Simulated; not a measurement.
**Rb3Pt: which structure is lowest**

Which of 2 starting structures gives the lowest energy for Rb3Pt? Each is relaxed alike.

Program: an electronic-structure code. Level of theory: DFT PBE, scalar-relativistic, plane waves, PAW. These are calculated values, not measurements.

## Step 1: The system as given

It takes space group Pm-3m (No. 221, cubic). Conventional cell: a = 5.499 Å, b = 5.499 Å, c = 5.499 Å, α = 90.00°, β = 90.00°, γ = 90.00°. Around Rb (site symmetry 4/mmm) lie 8 Rb at 3.89 Å and 4 Pt at 3.89 Å. Around Pt (site symmetry m-3m) lie 12 Rb at 3.89 Å.

Coordinates:

```cif
data_structure
_symmetry_space_group_name_H-M 'P 1'
_symmetry_Int_Tables_number 1
_cell_length_a 5.4988
_cell_length_b 5.4988
_cell_length_c 5.4988
_cell_angle_alpha 90.000
_cell_angle_beta 90.000
_cell_angle_gamma 90.000
_cell_volume 166.27
loop_
_atom_site_label
_atom_site_type_symbol
_atom_site_fract_x
_atom_site_fract_y
_atom_site_fract_z
_atom_site_occupancy
Rb1 Rb 0.00000 0.00000 0.50000 1
Rb2 Rb 0.00000 0.50000 0.00000 1
Rb3 Rb 0.50000 0.00000 0.00000 1
Pt1 Pt 0.50000 0.50000 0.50000 1
```

This is candidate A: structure listed in a database for this formula (Pm-3m, No. 221).

## Step 2: A first look at the start (candidate A)

input.yaml

```yaml
crystal:
  lattice:
    - [5.49879, 0.0, 0.0]
    - [0.0, 5.49879, 0.0]
    - [0.0, 0.0, 5.49879]
  atoms:
    - { symbol: Rb, position: [0.0, 0.0, 0.5] }
    - { symbol: Rb, position: [0.0, 0.5, 0.0] }
    - { symbol: Rb, position: [0.5, 0.0, 0.0] }
    - { symbol: Pt, position: [0.5, 0.5, 0.5] }
basis:
  ecutwfc: 420
kpoints:
  mp_grid: { grid: [4, 4, 4] }
hamiltonian:
  xc: pbe
scf:
  occupations: { method: gaussian, width: 0.1 }
  lower_state_search: "off"
output:
  forces: true
  stress: true
  eigenvalues: true
```

Started as:

```console
$ dft run input.yaml --threads 1 --pin off --max-ram 2560MiB --backend cpu --events-out ev --progress --plain --runs-dir out
```

The log of the run (excerpt; [...] marks lines left out):

```text
Warning: RAYON_NUM_THREADS=1 ignored (pool sized by the plan → 1); use --threads N
[...]
Pseudopotentials: kind: paw
Pseudopotential: Rb, paw, valence charge 9, recommended cutoff 420 eV (normal), Rb.paw
Pseudopotential: Pt, paw, valence charge 18, recommended cutoff 420 eV (normal), Pt.paw
Functional definition: PBE
[...]
Crystal: 4 atoms, lattice volume = 166.265 Å³
Basis set: ecut = 420 eV, 3239 PW (Γ), exchange–correlation on 80×80×80 points (8 copies of the dense FFT grid, shifted against one another)
Bands: 27, of which v1, the nominal top of the filled ones, is band 23 counted from 1 (22 counted from 0)
Symmetry: 48 space group operations
Space group: Pm-3m (ITA 221), of the structure as read, at distance tolerance 5.5e-5 Å
[...]
SCF converged after 7 iterations
Free energy (F): -22324.125998 eV
[...]
E sigma→0 (E₀):  -22324.119644 eV
Entropy (-TS):   -0.012707 eV (-3.177 meV/atom)
Fermi energy:    6.112246 eV
[...]
--- Forces (eV/Å), atoms counted from 1 ---
  atom   1  Rb     0.00000000    -0.00000000     0.00000000
  atom   2  Rb    -0.00000000    -0.00000000     0.00000000
  atom   3  Rb    -0.00000000     0.00000000     0.00000000
  atom   4  Pt     0.00000000     0.00000000     0.00000000
[...]
--- Stress (GPa, compression-positive) ---
       -0.126129       0.000000       0.000000
        0.000000      -0.126129       0.000000
        0.000000       0.000000      -0.126129
  P = ⅓ Tr σ = -0.1261 GPa (-1.261 kbar)
--- Band table (eV; the first three rows and the last of 10) ---
[... band rows left out ...]
[...]
```

Wall time 2.6 s (1 thread of Arm Neoverse V2, shared host); peak memory 0.37 GiB.

Read-out: pressure -0.1 GPa, largest force 0.00 eV/Å, gap on this mesh none (metal). By this gap the next run takes a mesh of 8×8×8.

## Step 3: The relaxation (candidate A)

input.yaml: that of step 2 with these lines changed.

```diff
@@ -13,3 +13,3 @@
 kpoints:
-  mp_grid: { grid: [4, 4, 4] }
+  mp_grid: { grid: [8, 8, 8] }
 hamiltonian:
@@ -18,3 +18,2 @@
   occupations: { method: gaussian, width: 0.1 }
-  lower_state_search: "off"
 output:
@@ -23 +22,6 @@
   eigenvalues: true
+relax:
+  adjacent_minimum: "off"
+  f_tol: 0.01
+  max_steps: 80
+  cell: { stress_tol: 0.05 }
```

Started as:

```console
$ dft run input.yaml --threads 1 --pin off --max-ram 2560MiB --backend cpu --events-out ev --progress --plain --runs-dir out
```

The log of the run:

```text
Warning: RAYON_NUM_THREADS=1 ignored (pool sized by the plan → 1); use --threads N
Engine: dft, aarch64-unknown-linux-gnu
[... 4 set-up lines as earlier in the session ...]
  parameter kappa = 0.804
  parameter beta = 0.06672455060314922
  exchange = pbe_x(kappa = kappa, mu = beta*pi^2/3)
  correlation = pbe_c(beta = beta)
Crystal: 4 atoms, lattice volume = 166.265 Å³
Basis set: ecut = 420 eV, 3239 PW (Γ), exchange–correlation on 80×80×80 points (8 copies of the dense FFT grid, shifted against one another)
Bands: 27, of which v1, the nominal top of the filled ones, is band 23 counted from 1 (22 counted from 0)
[... 2 set-up lines as earlier in the session ...]
k-points: 35 of 512
Non-local potential: Rb, projectors of the file, l = 0: 3, l = 1: 2, l = 2: 2
Non-local potential: Pt, projectors of the file, l = 0: 3, l = 1: 2, l = 2: 2, l = 3: 1
PAW form: soft (Blöchl's): semilocal exchange-correlation on the pseudo side does not see the compensation charge
PAW one-centre angular grid: Rb, 110 points (default); XC on 64 Gauss nodes
PAW one-centre angular grid: Pt, 590 points (default); XC on 64 Gauss nodes
Initial density: superposition of atomic densities (neutral atoms: chi_scale 0, normalization atom), corrected by the library's trained network
Initial wavefunctions: pseudopotential atomic-orbital guess
Functional: x = pbe(κ = 0.804, μ = 0.2195149727645171), c = pbe(β = 0.06672455060314922)
SCF iter   1: F=—  HF=-22324.124003 eV  |F-HF|=—  |Δ(HF+E_count)|=         —  Δρ=1.77e-3  dr2=5.21e-3  ethr=1.77e-3  ⟨swp⟩=6.1  Hψ=4151  notcnv=0
preconditioner: auto → Kerker (q_TF=auto, 2.194 Å⁻¹)  [metal: Δε(μ)=0.014 eV  Ē_g=9.586 eV  σ=0.100 eV  W_gap=0.08  n_scr=26 (ndim 8)  ℏωp=16.0 eV  f_vac=0.000  D(μ)=2.82/eV (n_scr^D=18)]
SCF iter   2: F=—  HF=-22324.125505 eV  |F-HF|=—  |Δ(HF+E_count)|=   1.50e-3  Δρ=8.57e-4  dr2=8.26e-4  ethr=1.16e-5  ⟨swp⟩=3.0  Hψ=2005  notcnv=0
SCF iter   3: F=—  HF=-22324.125770 eV  |F-HF|=—  |Δ(HF+E_count)|=   2.65e-4  Δρ=4.35e-4  dr2=2.96e-4  ethr=1.84e-6  ⟨swp⟩=2.2  Hψ=1475  notcnv=0
SCF iter   4: F=—  HF=-22324.126011 eV  |F-HF|=—  |Δ(HF+E_count)|=   2.41e-4  Δρ=1.25e-4  dr2=3.92e-5  ethr=6.58e-7  ⟨swp⟩=2.0  Hψ=1464  notcnv=0
SCF iter   5: F=—  HF=-22324.126017 eV  |F-HF|=—  |Δ(HF+E_count)|=   5.88e-6  Δρ=4.01e-5  dr2=3.88e-6  ethr=8.72e-8  ⟨swp⟩=2.0  Hψ=1167  notcnv=0
SCF iter   6: F=—  HF=-22324.126018 eV  |F-HF|=—  |Δ(HF+E_count)|=   1.25e-6  Δρ=8.74e-6  dr2=3.39e-7  ethr=8.63e-9  ⟨swp⟩=2.0  Hψ=1160  notcnv=0
SCF iter   7: F=-22324.126018 eV  HF=-22324.126018 eV  |F-HF|=5.42e-9  |Δ(HF+E_count)|=   1.07e-8  Δρ=2.83e-6  dr2=3.59e-8  ethr=2.22e-10  ⟨swp⟩=6.7  Hψ=4115  notcnv=0
SCF 1 converged in 7 iterations: F = -22324.126018 eV  dr2 = 3.59e-8
relax step   1: F+E_penalty+E_count = -22324.12601782 eV  Δ(F+E_penalty+E_count) = +0.000e0 eV  max|allowed force component| = 6.909e-29 eV/Å  Δτ_max = 0.0000 Å  P = -0.131 GPa  Ω = 166.265 Å³  (7 SCF iters, dr2 threshold 1.00e-7 eV, accepted)
Crystal: 4 atoms, lattice volume = 165.624 Å³
Initial density: handed on by an earlier stage of this run
Initial wavefunctions: those handed on with the density
iter 1 solved again at ethr=1.15e-6 eV; its pass at ethr=3.10e-3 eV (dr2=5.18e-4 eV) is discarded
SCF iter   1: F=—  HF=-22324.126595 eV  |F-HF|=—  |Δ(HF+E_count)|=         —  Δρ=3.97e-4  dr2=6.58e-4  ethr=1.15e-6  ⟨swp⟩=2.1  Hψ=4618  notcnv=0
preconditioner: auto → Kerker (q_TF=auto, 2.196 Å⁻¹)  [metal: Δε(μ)=0.015 eV  Ē_g=9.591 eV  σ=0.100 eV  W_gap=0.08  n_scr=26 (ndim 8)  ℏωp=16.1 eV  f_vac=0.000  D(μ)=2.81/eV (n_scr^D=18)]
SCF iter   2: F=—  HF=-22324.126505 eV  |F-HF|=—  |Δ(HF+E_count)|=   8.93e-5  Δρ=1.51e-4  dr2=3.26e-5  ethr=1.15e-6  ⟨swp⟩=2.0  Hψ=1157  notcnv=0
SCF iter   3: F=—  HF=-22324.126494 eV  |F-HF|=—  |Δ(HF+E_count)|=   1.17e-5  Δρ=5.58e-5  dr2=1.04e-5  ethr=7.25e-8  ⟨swp⟩=2.0  Hψ=1664  notcnv=0
SCF iter   4: F=—  HF=-22324.126491 eV  |F-HF|=—  |Δ(HF+E_count)|=   2.49e-6  Δρ=1.10e-5  dr2=1.12e-6  ethr=2.32e-8  ⟨swp⟩=2.0  Hψ=1114  notcnv=0
SCF iter   5: F=-22324.126491 eV  HF=-22324.126491 eV  |F-HF|=8.38e-9  |Δ(HF+E_count)|=   3.30e-7  Δρ=3.28e-6  dr2=3.78e-8  ethr=9.46e-11  ⟨swp⟩=4.0  Hψ=4239  notcnv=0
SCF 2 converged in 5 iterations: F = -22324.126491 eV  dr2 = 3.78e-8
relax step   2: F+E_penalty+E_count = -22324.12649080 eV  Δ(F+E_penalty+E_count) = -4.730e-4 eV  max|allowed force component| = 9.433e-30 eV/Å  Δτ_max = 0.0000 Å  P = -0.095 GPa  Ω = 165.624 Å³  energy of the carried Pulay correction = +2.209e-5 eV  (5 SCF iters, dr2 threshold 4.26e-8 eV, accepted)
Crystal: 4 atoms, lattice volume = 163.952 Å³
Basis set: ecut = 420 eV, 3191 PW (Γ), exchange–correlation on 80×80×80 points (8 copies of the dense FFT grid, shifted against one another)
iter 1 solved again at ethr=8.01e-6 eV; its pass at ethr=3.10e-3 eV (dr2=3.60e-3 eV) is discarded
SCF iter   1: F=—  HF=-22324.127723 eV  |F-HF|=—  |Δ(HF+E_count)|=         —  Δρ=1.05e-3  dr2=4.51e-3  ethr=8.01e-6  ⟨swp⟩=2.1  Hψ=4607  notcnv=0
preconditioner: auto → Kerker (q_TF=auto, 2.199 Å⁻¹)  [metal: Δε(μ)=0.019 eV  Ē_g=9.596 eV  σ=0.100 eV  W_gap=0.11  n_scr=26 (ndim 8)  ℏωp=16.1 eV  f_vac=0.000  D(μ)=2.80/eV (n_scr^D=18)]
SCF iter   2: F=—  HF=-22324.127085 eV  |F-HF|=—  |Δ(HF+E_count)|=   6.38e-4  Δρ=3.94e-4  dr2=2.19e-4  ethr=8.01e-6  ⟨swp⟩=2.0  Hψ=1157  notcnv=0
SCF iter   3: F=—  HF=-22324.127053 eV  |F-HF|=—  |Δ(HF+E_count)|=   3.18e-5  Δρ=1.46e-4  dr2=6.83e-5  ethr=4.87e-7  ⟨swp⟩=2.0  Hψ=1680  notcnv=0
SCF iter   4: F=—  HF=-22324.127033 eV  |F-HF|=—  |Δ(HF+E_count)|=   1.96e-5  Δρ=2.80e-5  dr2=7.26e-6  ethr=1.52e-7  ⟨swp⟩=2.0  Hψ=1116  notcnv=0
SCF iter   5: F=—  HF=-22324.127037 eV  |F-HF|=—  |Δ(HF+E_count)|=   3.95e-6  Δρ=8.21e-6  dr2=2.17e-7  ethr=1.61e-8  ⟨swp⟩=2.1  Hψ=1131  notcnv=0
SCF iter   6: F=—  HF=-22324.127037 eV  |F-HF|=—  |Δ(HF+E_count)|=   3.88e-8  Δρ=3.02e-6  dr2=2.65e-8  ethr=4.98e-11  ⟨swp⟩=6.2  Hψ=4494  notcnv=0
SCF iter   7: F=-22324.127037 eV  HF=-22324.127037 eV  |F-HF|=8.04e-10  |Δ(HF+E_count)|=   7.72e-9  Δρ=6.41e-7  dr2=1.15e-9  ethr=4.98e-11  ⟨swp⟩=4.1  Hψ=3228  notcnv=0
SCF 3 converged in 7 iterations: F = -22324.127037 eV  dr2 = 1.15e-9
relax step   3: F+E_penalty+E_count = -22324.12703713 eV  Δ(F+E_penalty+E_count) = -5.463e-4 eV  max|allowed force component| = 1.717e-29 eV/Å  Δτ_max = 0.0000 Å  P = +0.002 GPa  Ω = 163.952 Å³  energy of the carried Pulay correction = +8.010e-5 eV  (7 SCF iters, dr2 threshold 2.24e-8 eV, accepted)
Initial wavefunctions: pseudopotential atomic-orbital guess (no wavefunctions were taken with the density)
iter 1 solved again at ethr=3.95e-7 eV; its pass at ethr=3.10e-3 eV (dr2=1.78e-4 eV) is discarded
SCF iter   1: F=—  HF=-22324.126954 eV  |F-HF|=—  |Δ(HF+E_count)|=         —  Δρ=1.28e-5  dr2=4.87e-8  ethr=3.95e-7  ⟨swp⟩=3.5  Hψ=6924  notcnv=0
eigensolver tolerance schedule: the retry pair's looser diagonalisation over-reported the residual by 3652.08 of it (diagonalisation noise at 0.87 of the residual, at the tolerance the schedule requests for it); recorded, not acted on — ethr = c·dr2/N_el stays at c = 1.0e-1
preconditioner: auto → Kerker (q_TF=auto, 2.199 Å⁻¹)  [metal: Δε(μ)=0.016 eV  Ē_g=9.605 eV  σ=0.100 eV  W_gap=0.09  n_scr=26 (ndim 8)  ℏωp=16.1 eV  f_vac=0.000  D(μ)=2.80/eV (n_scr^D=18)]
SCF iter   2: F=—  HF=-22324.126952 eV  |F-HF|=—  |Δ(HF+E_count)|=   2.22e-6  Δρ=6.20e-6  dr2=1.15e-8  ethr=1.08e-10  ⟨swp⟩=3.1  Hψ=1954  notcnv=0
SCF iter   3: F=—  HF=-22324.126952 eV  |F-HF|=—  |Δ(HF+E_count)|=   8.06e-9  Δρ=1.35e-6  dr2=2.94e-9  ethr=2.57e-11  ⟨swp⟩=2.0  Hψ=1725  notcnv=0
SCF iter   4: F=—  HF=-22324.126952 eV  |F-HF|=—  |Δ(HF+E_count)|=  1.38e-10  Δρ=3.23e-7  dr2=1.87e-10  ethr=6.54e-12  ⟨swp⟩=2.0  Hψ=1155  notcnv=0
SCF iter   5: F=—  HF=-22324.126952 eV  |F-HF|=—  |Δ(HF+E_count)|=  1.31e-10  Δρ=1.20e-7  dr2=4.94e-11  ethr=1.00e-12  ⟨swp⟩=5.5  Hψ=3562  notcnv=0
SCF iter   6: F=-22324.126952 eV  HF=-22324.126952 eV  |F-HF|=3.64e-12  |Δ(HF+E_count)|=  2.91e-11  Δρ=5.01e-8  dr2=9.01e-12  ethr=1.00e-12  ⟨swp⟩=4.0  Hψ=3137  notcnv=0
SCF 4 converged in 6 iterations: F = -22324.126952 eV  dr2 = 9.01e-12
relax step   4: F+E_penalty+E_count = -22324.12695170 eV  Δ(F+E_penalty+E_count) = +8.543e-5 eV  max|allowed force component| = 3.443e-29 eV/Å  Δτ_max = 0.0000 Å  P = +0.003 GPa  Ω = 163.952 Å³  stress off target by 2.58e-3 GPa  SCF on the basis re-selected at this cell (its energy is not comparable with the rows above)  (6 SCF iters)
basis re-selected at this cell: Δ(F+E_penalty+E_count) = +8.543e-5 eV, ΔP = +0.001 GPa vs the last step (what re-selecting the basis moved, of the pressure what is left beyond the Pulay correction that the steps carried, after the strain that the cell walked since its last selection, with what the two solves' SCF thresholds leave and, on support functions, any second-order correction that the steps lacked; it is no measure of the basis error at this ecutwfc). This SCF's stress stands 2.58e-3 GPa from its target on what of the cell is left free (relax.cell.stress_tol is 5.00e-2 GPa) and its largest allowed force component is 3.44e-29 eV/Å (relax.f_tol is 1.00e-2 eV/Å): within both
SCF converged after 6 iterations
Free energy (F): -22324.126952 eV
Harris-Foulkes:  -22324.126952 eV  (|F-HF|=3.64e-12)
Internal energy: -22324.112938 eV  (E = F + TS)
E sigma→0 (E₀):  -22324.119945 eV
Entropy (-TS):   -0.014014 eV (-3.503 meV/atom)
Fermi energy:    6.246098 eV
--- Per-component energies (eV) ---
  E_band       = -625.093118
  E_kinetic    = 1217.823604
  E_local      = -4686.899266  (includes V_loc(G=0)·N_el)
  E_nonlocal   = 722.535396
  E_hartree    = 1617.796461
  E_xc         = -652.306377
  E_vxc        = -711.632122  (∫ρ·V_xc dr)
  E_paw        = -17309.538966  (= ΣΔE_a)
  E_vpaw       = -402.513868  (= ΣTr[D̂ρ^β])
  E_aug_tail   = 0.000194  (compensation charges beyond the density's cutoff)
  E_ewald      = -3233.523984
  E_smearing   = -0.014014  (= −TS)
  E_closure    = -0.000000  (closes the sum)
  Σ components = -22324.126952   (vs F -22324.126952, Δ=0.00e0)
--- Forces (eV/Å), atoms counted from 1 ---
  atom   1  Rb     0.00000000    -0.00000000     0.00000000
  atom   2  Rb     0.00000000    -0.00000000     0.00000000
  atom   3  Rb    -0.00000000    -0.00000000     0.00000000
  atom   4  Pt     0.00000000    -0.00000000     0.00000000
  max |Σ_I F_I| component: 4.74e-29 eV/Å
--- Stress (GPa, compression-positive) ---
        0.002578      -0.000000      -0.000000
       -0.000000       0.002578      -0.000000
       -0.000000      -0.000000       0.002578
  P = ⅓ Tr σ = 0.0026 GPa (0.026 kbar)
--- Band table (eV; the first three rows and the last of 35) ---
  k-point 0: bands = ["-89.9472", "-44.2067", "-44.2067", "-44.2067", "-22.2316", "-22.1137", "-22.1137", "-6.6700", "-6.6700", "-6.6700", "-6.1449", "-6.1449", "-6.1449", "-5.9985", "-5.9985", "-5.9985", "3.0830", "4.9510", "4.9510", "5.1400", "5.1400", "5.1400", "5.8023", "9.0646", "9.0646", "9.2226", "9.2226"]
  k-point 1: bands = ["-89.9472", "-44.2067", "-44.2067", "-44.2067", "-22.2276", "-22.1176", "-22.1136", "-6.6568", "-6.6568", "-6.6511", "-6.1509", "-6.1509", "-6.1483", "-6.0305", "-6.0080", "-6.0080", "3.1864", "4.9758", "4.9808", "5.1460", "5.1573", "5.1573", "5.8726", "8.4692", "9.0535", "9.0535", "9.1579"]
  k-point 2: bands = ["-89.9472", "-44.2067", "-44.2067", "-44.2067", "-22.2166", "-22.1287", "-22.1135", "-6.6217", "-6.6217", "-6.5955", "-6.1708", "-6.1708", "-6.1567", "-6.1175", "-6.0288", "-6.0288", "3.4724", "5.0356", "5.0598", "5.1605", "5.2003", "5.2003", "6.0045", "7.6859", "8.7871", "8.7871", "9.2525"]
  k-point 34: bands = ["-89.9472", "-44.2067", "-44.2067", "-44.2067", "-22.1520", "-22.1520", "-22.1520", "-7.0199", "-6.5257", "-6.5257", "-6.5257", "-6.1012", "-6.1012", "-5.9272", "-5.9272", "-5.9272", "4.2504", "4.9988", "4.9988", "4.9988", "5.3452", "5.3452", "7.9848", "7.9848", "7.9848", "8.3430", "8.3430"]
--- Relaxed structure (3 steps of the walk, 3 accepted, 1 SCFs on fresh bases) ---
  F+E_penalty+E_count = -22324.12695170 eV   max|allowed force component| = 3.443e-29 eV/Å   (the final SCF, on the basis selected at the relaxed cell)
  cell:  # Å, volume = 163.9520 Å³
    - [5.4731697153628325, -1.2889687388216655e-34, 2.4876595115001794e-34]
    - [1.2789378536946488e-34, 5.4731697153628325, -2.407412430484045e-35]
    - [2.4876595115001794e-34, -2.407412430484045e-35, 5.4731697153628325]
  atoms:
    - { symbol: Rb, position: [-3.420372311783941e-38, -5.700620708290584e-38, 0.5] }
    - { symbol: Rb, position: [-2.2802482255531378e-38, 0.5, 1.4251551651271251e-38] }
    - { symbol: Rb, position: [0.5, 4.5604965392374845e-38, -5.415589658063607e-38] }
    - { symbol: Pt, position: [0.5, 0.5, 0.5] }
```

It took 36 s on 1 thread of Arm Neoverse V2, shared host; peak memory 0.45 GiB.

Step by step:

```
step  E - E(step 1) (eV/cell)  largest force component (eV/Å)  pressure (GPa)  volume (Å³)
   1                   0.0000                          0.0000           -0.13       166.27
   2                  -0.0005                          0.0000           -0.09       165.62
   3                  -0.0010                          0.0000            0.00       163.95
   4                  -0.0009                          0.0000            0.00       163.95
```

Step 1 is the start. Step 4 repeats the geometry before it on a plane-wave basis chosen anew for that cell, so its energy need not be comparable with the rows above.

|  | before | after | change |
| --- | --- | --- | --- |
| a (Å) | 5.499 | 5.473 | -0.5 % |
| b (Å) | 5.499 | 5.473 | -0.5 % |
| c (Å) | 5.499 | 5.473 | -0.5 % |
| volume (Å³/atom) | 41.57 | 40.99 | -1.4 % |
| shortest distance (Å) | 3.888 | 3.870 | -0.5 % |
| space group (0.01 Å) | Pm-3m | Pm-3m | same |

Forces and stress were held to the start's 48 operations: a distortion of lower symmetry was not tested.

## Step 4: Candidate B: Ni3Sn (D0_19) type (P6_3/mmc, No. 194)

The structure is hexagonal, space group P6_3/mmc (No. 194). The conventional cell has a = 7.842 Å, b = 7.842 Å, c = 6.295 Å, α = 90.00°, β = 90.00°, γ = 120.00°. Around Rb (site symmetry mm2) lie 4 Pt at 3.87 to 3.92 Å and 8 Rb at 3.88 to 3.93 Å. Pt (site symmetry -6m2) has 12 Rb at 3.87 to 3.92 Å as nearest neighbours.

```cif
data_structure
_symmetry_space_group_name_H-M 'P6_3/mmc'
_symmetry_Int_Tables_number 194
_cell_length_a 7.8421
_cell_length_b 7.8421
_cell_length_c 6.2945
_cell_angle_alpha 90.000
_cell_angle_beta 90.000
_cell_angle_gamma 120.000
_cell_volume 335.25
loop_
_atom_site_label
_atom_site_type_symbol
_atom_site_symmetry_multiplicity
_atom_site_Wyckoff_symbol
_atom_site_fract_x
_atom_site_fract_y
_atom_site_fract_z
_atom_site_occupancy
Rb1 Rb 6 h 0.83300 0.66600 0.25000 1
Pt1 Pt 2 c 0.33333 0.66667 0.25000 1
```

## Step 5: Probe: one point at the start (candidate B)

input.yaml

```yaml
crystal:
  lattice:
    - [7.842143975, 0.0, 0.0]
    - [-3.9210719875, 6.7914959025, 0.0]
    - [0.0, 0.0, 6.2945305225]
  atoms:
    - { symbol: Rb, position: [0.833, 0.666, 0.25] }
    - { symbol: Rb, position: [0.167, 0.833, 0.75] }
    - { symbol: Rb, position: [0.334, 0.167, 0.25] }
    - { symbol: Rb, position: [0.167, 0.334, 0.75] }
    - { symbol: Rb, position: [0.833, 0.167, 0.25] }
    - { symbol: Rb, position: [0.666, 0.833, 0.75] }
    - { symbol: Pt, position: [0.3333333333, 0.6666666667, 0.25] }
    - { symbol: Pt, position: [0.6666666667, 0.3333333333, 0.75] }
basis:
  ecutwfc: 420
kpoints:
  mp_grid: { grid: [3, 3, 4] }
hamiltonian:
  xc: pbe
scf:
  occupations: { method: gaussian, width: 0.1 }
  lower_state_search: "off"
output:
  forces: true
  stress: true
  eigenvalues: true
```

Started as:

```console
$ dft run input.yaml --threads 1 --pin off --max-ram 2560MiB --backend cpu --events-out ev --progress --plain --runs-dir out
```

The log of the run (excerpt; [...] marks lines left out):

```text
Warning: RAYON_NUM_THREADS=1 ignored (pool sized by the plan → 1); use --threads N
[...]
[... 4 set-up lines as earlier in the session ...]
[...]
Crystal: 8 atoms, lattice volume = 335.246 Å³
[...]
  atom   5  Rb    -0.64193319     0.37062030     0.00000000
  atom   6  Rb    -0.64193319    -0.37062030    -0.00000000
  atom   7  Pt     0.00000000     0.00000000     0.00000000
  atom   8  Pt    -0.00000000    -0.00000000    -0.00000000
[...]
--- Stress (GPa, compression-positive) ---
        0.073463       0.000000       0.000000
        0.000000       0.073463       0.000000
        0.000000       0.000000      -0.192429
  P = ⅓ Tr σ = -0.0152 GPa (-0.152 kbar)
--- Band table (eV; the first three rows and the last of 9) ---
[...]
```

Wall time 9.2 s (1 thread of Arm Neoverse V2, shared host); peak memory 0.53 GiB.

Read-out: pressure 0.0 GPa, largest force 0.74 eV/Å, gap on this mesh none (metal). With stress or forces this large, a rough relaxation on a coarse mesh goes ahead of the careful one.

(Continued in part 2 of 4.)
